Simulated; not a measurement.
# HfRu (Pm-3m): single point in Python

What energy and properties does HfRu (Pm-3m) have at the given structure? Aim: a single point, for HfRu (Pm-3m), run from a script.

Computed with the Python package of the program. Level of theory: DFT r2SCAN, plane waves, PAW.

## Step 1: The structure

The structure is cubic, space group Pm-3m (No. 221). The conventional cell has a = 3.233 Å, b = 3.233 Å, c = 3.233 Å, α = 90.00°, β = 90.00°, γ = 90.00°. Hf (site symmetry m-3m) is surrounded by 8 Ru at 2.80 Å. Ru (site symmetry m-3m) is surrounded by 8 Hf at 2.80 Å.

The script holds or builds the structure itself.

## Step 2: The script

run_scf.py

```python
from pathlib import Path
import json
import warnings

import dft as az
import numpy as np


def main() -> None:
    warnings.simplefilter("ignore", az.DeckWarning)

    system = (
        az.Lattice.from_parameters(3.233, 3.233, 3.233, alpha=90.0, beta=90.0, gamma=90.0)
        .atom("Hf", [0.0, 0.0, 0.0])
        .atom("Ru", [0.5, 0.5, 0.5])
    )

    setup = system.calculation()
    setup = setup.functional("r2SCAN")
    setup = setup.occupations(az.OccupationsMethod.FERMI_DIRAC, width=0.15).kpoints(8, 8, 8)
    setup = setup.band_table().density()
    setup = setup.potential()
    setup = setup.electron_localization_function().output_files(volumetric_format="npy")
    session = setup.session()
    planned = session.plan(threads=1)
    outcome = planned.execute()
    data = outcome.report

    print("%-22s %14.5f eV" % ("F = E - TS", data["free_energy_ev"]))
    print("%-22s %14.5f eV" % ("E", data["internal_energy_ev"]))
    print("%-22s %14.5f eV" % ("Harris-Foulkes", data["harris_foulkes_ev"]))
    print("%-22s %14.5f eV" % ("Fermi level", data["fermi_energy_ev"]))

    fermi = data["fermi_energy_ev"]
    print("levels less the Fermi level (eV) at the first k-points")
    for k, levels in list(zip(data["kpoints_frac"], data["eigenvalues_ev"]))[:6]:
        print("k = ({:.3f}, {:.3f}, {:.3f})".format(*k))
        print("   ", " ".join(f"{e - fermi:.3f}" for e in levels))

    edges = data.get("band_edges_ev")
    if edges:
        print(f"band edges on the mesh: {edges[0]:.3f} and {edges[1]:.3f} eV, gap {edges[1] - edges[0]:.3f} eV")
    else:
        print("no band edges reported; Fermi level", round(data["fermi_energy_ev"], 3), "eV")

    keep = ["free_energy_ev", "energy_sigma0_ev", "fermi_energy_ev", "n_iterations", "converged", "magnetization_mub", "n_kpoints"]
    with open("hfru.json", "w") as handle:
        json.dump({key: data[key] for key in keep}, handle, indent=1)

    folder = Path(outcome.write_results("fields"))
    for name in sorted(p.name for p in folder.glob("*.npy")):
        field = np.load(folder / name)
        print(f"{name:16s} {str(field.shape):16s} min {field.min():10.4f}  mean {field.mean():10.4f}  max {field.max():10.4f}")

    print("doubts on the final state:", data["published_state_doubts"] or "none")
    print("warnings:", sorted({n["data"]["kind"] for n in outcome.notices if n["data"].get("severity") in ("warning", "doubt")}) or "none")


if __name__ == "__main__":
    main()
```

## Step 3: Launch

Launch:

```bash
$ python run_scf.py
```

The log of the run:

```text
F = E - TS               -21625.50111 eV
E                        -21625.45537 eV
Harris-Foulkes           -21625.50111 eV
Fermi level                  22.76892 eV
levels less the Fermi level (eV) at the first k-points
k = (0.000, 0.000, 0.000)
    -74.878 -63.830 -44.084 -44.084 -44.084 -31.688 -31.688 -31.688 -12.225 -12.225 -12.225 -12.209 -12.209 -12.209 -12.200 -8.324 -5.181 -5.181 -1.851 -1.851 -1.851 2.263 2.263 5.844 5.844 5.844
k = (0.000, 0.000, 0.125)
    -74.877 -63.828 -44.097 -44.082 -44.082 -31.750 -31.687 -31.687 -12.229 -12.223 -12.223 -12.215 -12.208 -12.208 -12.202 -7.971 -5.009 -4.931 -1.895 -1.895 -1.759 1.864 2.377 4.641 4.641 5.631
k = (0.000, 0.000, 0.250)
    -74.875 -63.823 -44.128 -44.077 -44.077 -31.897 -31.683 -31.683 -12.238 -12.230 -12.222 -12.222 -12.208 -12.202 -12.202 -6.992 -4.520 -4.341 -1.979 -1.979 -1.520 0.869 2.421 3.051 3.051 5.110
k = (0.000, 0.000, 0.375)
    -74.872 -63.818 -44.158 -44.073 -44.073 -32.040 -31.680 -31.680 -12.248 -12.244 -12.223 -12.223 -12.215 -12.194 -12.194 -5.630 -3.917 -3.826 -2.030 -2.030 -1.248 -0.283 1.737 1.946 1.946 4.572
k = (0.000, 0.000, -0.500)
    -74.871 -63.816 -44.171 -44.071 -44.071 -32.098 -31.679 -31.679 -12.252 -12.249 -12.224 -12.224 -12.217 -12.190 -12.190 -4.452 -4.274 -3.384 -2.038 -2.038 -1.122 -0.903 1.212 1.547 1.547 4.341
k = (0.000, 0.125, 0.125)
    -74.876 -63.826 -44.098 -44.093 -44.080 -31.757 -31.736 -31.685 -12.229 -12.225 -12.220 -12.215 -12.213 -12.208 -12.203 -7.639 -4.826 -4.710 -2.102 -1.969 -1.567 1.850 2.260 3.611 3.860 5.754
no band edges reported; Fermi level 22.769 eV
elf.npy          (24, 24, 24)     min     0.0880  mean     0.3454  max     0.8476
rho.npy          (24, 24, 24)     min     0.1776  mean     1.2429  max    35.5674
v_es.npy         (24, 24, 24)     min  -102.3840  mean    11.8089  max    24.8886
v_tot.npy        (24, 24, 24)     min  -128.3371  mean    -2.0830  max    13.8552
doubts on the final state: none
warnings: none
```

It took 5.6 s on 1 thread, shared host.

hfru.json, as written:

```json
{
 "free_energy_ev": -21625.501113417384,
 "energy_sigma0_ev": -21625.478241588968,
 "fermi_energy_ev": 22.768916788803665,
 "n_iterations": 8,
 "converged": true,
 "magnetization_mub": 0.0,
 "n_kpoints": 35
}
```

## Step 4: The run's own record

From the engine's report, whether the script printed it or not:

```tsv
item	value
SCF cycles in all	8
k-points solved	35
plane waves	847
bands	26
valence electrons	42
free energy (eV)	-21625.50111
Fermi level (eV)	22.769
lowest empty less highest filled level on the mesh, by band count (eV)	-1.717
```

## Step 5: Real-space pictures

Density in the ac plane at y = 0.000 (fractional), which holds Hf.

Values in e/Å³, 12 rows by 12 columns:
```
25.68 18.56  7.57  1.84  0.42  0.20  0.19  0.20  0.42  1.84  7.57 18.56
10.43  7.57  3.18  0.89  0.31  0.21  0.20  0.21  0.31  0.89  3.18  7.57
 2.46  1.84  0.89  0.38  0.25  0.22  0.22  0.22  0.25  0.38  0.89  1.84
 0.50  0.42  0.31  0.25  0.23  0.23  0.23  0.23  0.23  0.25  0.31  0.42
 0.20  0.20  0.21  0.22  0.23  0.24  0.24  0.24  0.23  0.22  0.21  0.20
 0.18  0.19  0.20  0.22  0.23  0.24  0.24  0.24  0.23  0.22  0.20  0.19
 0.20  0.20  0.21  0.22  0.23  0.24  0.24  0.24  0.23  0.22  0.21  0.20
 0.50  0.42  0.31  0.25  0.23  0.23  0.23  0.23  0.23  0.25  0.31  0.42
 2.46  1.84  0.89  0.38  0.25  0.22  0.22  0.22  0.25  0.38  0.89  1.84
10.43  7.57  3.18  0.89  0.31  0.21  0.20  0.21  0.31  0.89  3.18  7.57
25.68 18.56  7.57  1.84  0.42  0.20  0.19  0.20  0.42  1.84  7.57 18.56
35.56 25.68 10.43  2.46  0.50  0.20  0.18  0.20  0.50  2.46 10.43 25.68
```
Columns run along a and rows up along c, over one cell in 12 and 12 even steps from the bottom left corner. Atoms in the plane (fractional): Hf at (0.00, 0.00).

ELF in the same plane.

Ten even steps from ' ' (0.10) to '@' (0.84):
```
@@@@@@@@@@##++::      ......      ::++##@@@@@@@@
@@@@@@@@@@##==..      ::::::      ..==##@@@@@@@@
@@@@@@%%##++--      ..::--::..      --++##%%@@@@
%%%%##**++--..    ..::--==--::..    ..--++**##%%
++++==--::..    ..::==========::..    ..::--==++
::....        ..::--==++++++==--::..        ....
          ..::--====++++++++++====--::..        
        ..::--====++++++++++++++====--::..      
  ....::----==++++++++++++++++++++++==----::....
....::::--====++++++++++++++++++++++====--::::..
  ....::----==++++++++++++++++++++++==----::....
        ..::--====++++++++++++++====--::..      
          ..::--====++++++++++====--::..        
::....        ..::--==++++++==--::..        ....
++++==--::..    ..::==========::..    ..::--==++
%%%%##**++--..    ..::--==--::..    ..--++**##%%
@@@@@@%%##++--      ..::--::..      --++##%%@@@@
@@@@@@@@@@##==..      ::::::      ..==##@@@@@@@@
@@@@@@@@@@##++::      ......      ::++##@@@@@@@@
%%@@@@@@@@%%++::      ......      ::++%%@@@@@@@@
```
Columns run along a and rows up along c, over one cell in 24 and 20 even steps from the bottom left corner. Atoms in the plane (fractional): Hf at (0.00, 0.00).

Both are smooth fields of the valence electrons: close to the nuclei they are not physical.


## Step 6: The command-line twin

The engine's input of that run, saved to a file, gives the whole log.

input.yaml

```yaml
crystal:
  lattice: { a: 3.233, b: 3.233, c: 3.233, alpha: 90.0, beta: 90.0, gamma: 90.0 }
  atoms:
    - { symbol: Hf, position: [0.0, 0.0, 0.0] }
    - { symbol: Ru, position: [0.5, 0.5, 0.5] }
kpoints:
  mp_grid: { grid: [8, 8, 8] }
hamiltonian:
  xc: r2scan
scf:
  occupations: { method: fermi_dirac, width: 0.15 }
output:
  write_density: true
  write_potential: true
  volumetric_format: npy
  elf: true
  eigenvalues: true
```

Launch:

```bash
$ dft run input.yaml --threads 1 --pin off --max-ram 3072MiB --backend cpu --events-out ev --progress --plain --runs-dir out
```

The log of the run:

```text
Warning: RAYON_NUM_THREADS=1 ignored (pool sized by the plan → 1); use --threads N
Engine: dft, x86_64-unknown-linux-gnu
Pseudopotentials: kind: paw
Pseudopotential: Hf, paw, valence charge 26, recommended cutoff 500 eV (meta_gga), Hf.paw
Pseudopotential: Ru, paw, valence charge 16, recommended cutoff 500 eV (meta_gga), Ru.paw
Functional definition: r2SCAN
  parameter k0 = 0.174
  parameter k1 = 0.065
  parameter a1 = 4.9479
  exchange = r2scan_x(k0 = k0, k1 = k1, a1 = a1)
  correlation = r2scan_c
Crystal: 2 atoms, lattice volume = 33.792 Å³
Basis set: ecut = 500 eV, 847 PW (Γ), exchange–correlation on 96×96×96 points (64 copies of the dense FFT grid, shifted against one another)
Bands: 26, of which v1, the nominal top of the filled ones, is band 21 counted from 1 (20 counted from 0)
Symmetry: 48 space group operations
Space group: Pm-3m (ITA 221), of the structure as read, at distance tolerance 3.2e-5 Å
k-points: 35 of 512
Non-local potential: Hf, projectors of the file, l = 0: 3, l = 1: 2, l = 2: 2, l = 3: 3
Non-local potential: Ru, projectors of the file, l = 0: 3, l = 1: 2, l = 2: 2, l = 3: 1
PAW form: soft (Blöchl's): semilocal exchange-correlation on the pseudo side does not see the compensation charge
PAW frozen core: Hf, regenerated for the run's functional (the file was generated under x = pbe(κ = 0.804, μ = 0.2195149727645171), c = pbe(β = 0.06672455060314922))
PAW frozen core: Ru, regenerated for the run's functional (the file was generated under x = pbe(κ = 0.804, μ = 0.2195149727645171), c = pbe(β = 0.06672455060314922))
PAW one-centre angular grid: Hf, 974 points (default); XC on 160 Gauss nodes
PAW one-centre angular grid: Ru, 590 points (default); XC on 160 Gauss nodes
Initial density: superposition of atomic densities (neutral atoms: chi_scale 0, normalization atom), corrected by the library's trained network
Initial wavefunctions: pseudopotential atomic-orbital guess
Functional: x = r2scan, c = r2scan; τ floored in thin density (d = 2e-4 eV/Å³)
SCF iter   1: F=—  HF=-21625.494494 eV  |F-HF|=—  |Δ(HF+E_count)|=         —  Δρ=1.38e-2  dr2=5.94e-2  dr2_τ=4.81e-2  ethr=1.77e-3  ⟨swp⟩=4.4  Hψ=3221  notcnv=0
preconditioner: auto → Kerker (q_TF=auto, 2.829 Å⁻¹)  [metal: Δε(μ)=0.267 eV  Ē_g=15.707 eV  σ=0.150 eV  W_gap=0.42  n_scr=18 (ndim 8)  ℏωp=36.1 eV  f_vac=0.000  D(μ)=0.56/eV (n_scr^D=0)]
SCF iter   2: F=—  HF=-21625.504417 eV  |F-HF|=—  |Δ(HF+E_count)|=   9.92e-3  Δρ=6.58e-3  dr2=2.09e-2  dr2_τ=5.67e-3  ethr=1.41e-4  ⟨swp⟩=2.0  Hψ=2041  notcnv=0
SCF iter   3: F=—  HF=-21625.500658 eV  |F-HF|=—  |Δ(HF+E_count)|=   3.76e-3  Δρ=3.81e-3  dr2=1.92e-3  dr2_τ=1.66e-4  ethr=4.98e-5  ⟨swp⟩=2.0  Hψ=1187  notcnv=0
SCF iter   4: F=—  HF=-21625.501121 eV  |F-HF|=—  |Δ(HF+E_count)|=   4.63e-4  Δρ=5.21e-4  dr2=9.64e-5  dr2_τ=1.26e-5  ethr=4.58e-6  ⟨swp⟩=2.0  Hψ=1586  notcnv=0
SCF iter   5: F=—  HF=-21625.501111 eV  |F-HF|=—  |Δ(HF+E_count)|=   1.00e-5  Δρ=1.39e-4  dr2=4.59e-6  dr2_τ=3.53e-7  ethr=2.30e-7  ⟨swp⟩=2.1  Hψ=1357  notcnv=0
SCF iter   6: F=—  HF=-21625.501113 eV  |F-HF|=—  |Δ(HF+E_count)|=   2.47e-6  Δρ=5.32e-5  dr2=1.59e-6  dr2_τ=7.52e-8  ethr=1.09e-8  ⟨swp⟩=2.0  Hψ=1599  notcnv=0
SCF iter   7: F=—  HF=-21625.501114 eV  |F-HF|=—  |Δ(HF+E_count)|=   9.04e-8  Δρ=3.33e-5  dr2=6.53e-7  dr2_τ=5.76e-8  ethr=3.79e-9  ⟨swp⟩=2.0  Hψ=1438  notcnv=0
SCF iter   8: F=-21625.501113 eV  HF=-21625.501113 eV  |F-HF|=4.31e-8  |Δ(HF+E_count)|=   9.09e-8  Δρ=9.72e-6  dr2=5.15e-8  dr2_τ=4.00e-10  ethr=2.38e-10  ⟨swp⟩=1.9  Hψ=2343  notcnv=0
SCF 1 converged in 8 iterations: F = -21625.501113 eV  dr2 = 5.15e-8
SCF converged after 8 iterations
Free energy (F): -21625.501113 eV
Harris-Foulkes:  -21625.501113 eV  (|F-HF|=4.31e-8)
Internal energy: -21625.455370 eV  (E = F + TS)
E sigma→0 (E₀):  -21625.478242 eV
Entropy (-TS):   -0.045744 eV (-22.872 meV/atom)
Fermi energy:    22.768917 eV
--- Per-component energies (eV) ---
  E_band       = 13.504486
  E_kinetic    = 940.804642
  E_local      = -6087.572865  (includes V_loc(G=0)·N_el)
  E_nonlocal   = -904.328144
  E_hartree    = 2701.978818
  E_xc         = -468.900095
  E_vxc        = -562.056656  (∫ρ·V_xc dr)
  E_paw        = -10432.647498  (= ΣΔE_a)
  E_vpaw       = 1189.309400  (= ΣTr[D̂ρ^β])
  E_aug_tail   = 0.000080  (compensation charges beyond the density's cutoff)
  E_vtau       = 33.389546  (kinetic-family band-sum trace: ∫τ·v_τ [+ j·A + Jᵃ·Aᵃ] dr)
  E_ewald      = -7374.800875
  E_core_change = 0.010566  (= ΣΔE_core)
  E_smearing   = -0.045744  (= −TS)
  E_closure    = -0.000000  (closes the sum)
  Σ components = -21625.501113   (vs F -21625.501113, Δ=0.00e0)
--- Band table (eV; the first three rows and the last of 35) ---
  k-point 0: bands = ["-52.1089", "-41.0615", "-21.3153", "-21.3153", "-21.3153", "-8.9191", "-8.9191", "-8.9191", "10.5441", "10.5441", "10.5441", "10.5601", "10.5601", "10.5601", "10.5691", "14.4452", "17.5880", "17.5880", "20.9177", "20.9177", "20.9177", "25.0318", "25.0318", "28.6134", "28.6134", "28.6134"]
  k-point 1: bands = ["-52.1080", "-41.0594", "-21.3281", "-21.3133", "-21.3133", "-8.9810", "-8.9177", "-8.9177", "10.5401", "10.5459", "10.5459", "10.5536", "10.5611", "10.5611", "10.5666", "14.7980", "17.7595", "17.8376", "20.8742", "20.8742", "21.0096", "24.6332", "25.1455", "27.4095", "27.4095", "28.3996"]
  k-point 2: bands = ["-52.1056", "-41.0544", "-21.3588", "-21.3085", "-21.3085", "-9.1278", "-8.9144", "-8.9144", "10.5305", "10.5388", "10.5470", "10.5470", "10.5605", "10.5668", "10.5668", "15.7766", "18.2488", "18.4280", "20.7897", "20.7897", "21.2493", "23.6377", "25.1902", "25.8200", "25.8200", "27.8785"]
  k-point 34: bands = ["-52.0902", "-41.0122", "-21.3884", "-21.3884", "-21.3884", "-9.2445", "-9.2445", "-9.2445", "10.5423", "10.5431", "10.5431", "10.5431", "10.5728", "10.5728", "10.5728", "19.4379", "19.4379", "19.4379", "20.7965", "20.7965", "20.7965", "22.9166", "22.9166", "29.3096", "29.3096", "30.0850"]
```

Wall time 4.5 s (1 thread of an x86-64 CPU, shared host); peak memory 0.43 GiB.

Script and command line differ by 0.000 meV in the energy.

## Step 7: Results

```
                     quantity                                 value
                  free energy  -21625.5011 eV (-10812.7506 eV/atom)
              gap on the mesh                                  none
highest ELF outside the cores               0.50, on the Ru–Ru line
```

**Reading.** Filled and empty levels meet on the mesh: no gap at this level. Notes:
- A total without «per atom» is that of the cell as typed.
- The computed bands are complete only to about 3.6 eV above the Fermi level.
- The mesh is modest for a metal, so energies can be off by several to tens of meV an atom and pressures by half a GPa or more; differences at equal mesh fare better.
- The zero of the levels is a convention of the potentials, so an absolute Fermi energy is no work function.
- The fields are valence quantities on the plane-wave grid; their values near the nuclei depend on the potentials.
- Levels are Kohn-Sham eigenvalues on this mesh, without spin-orbit coupling.
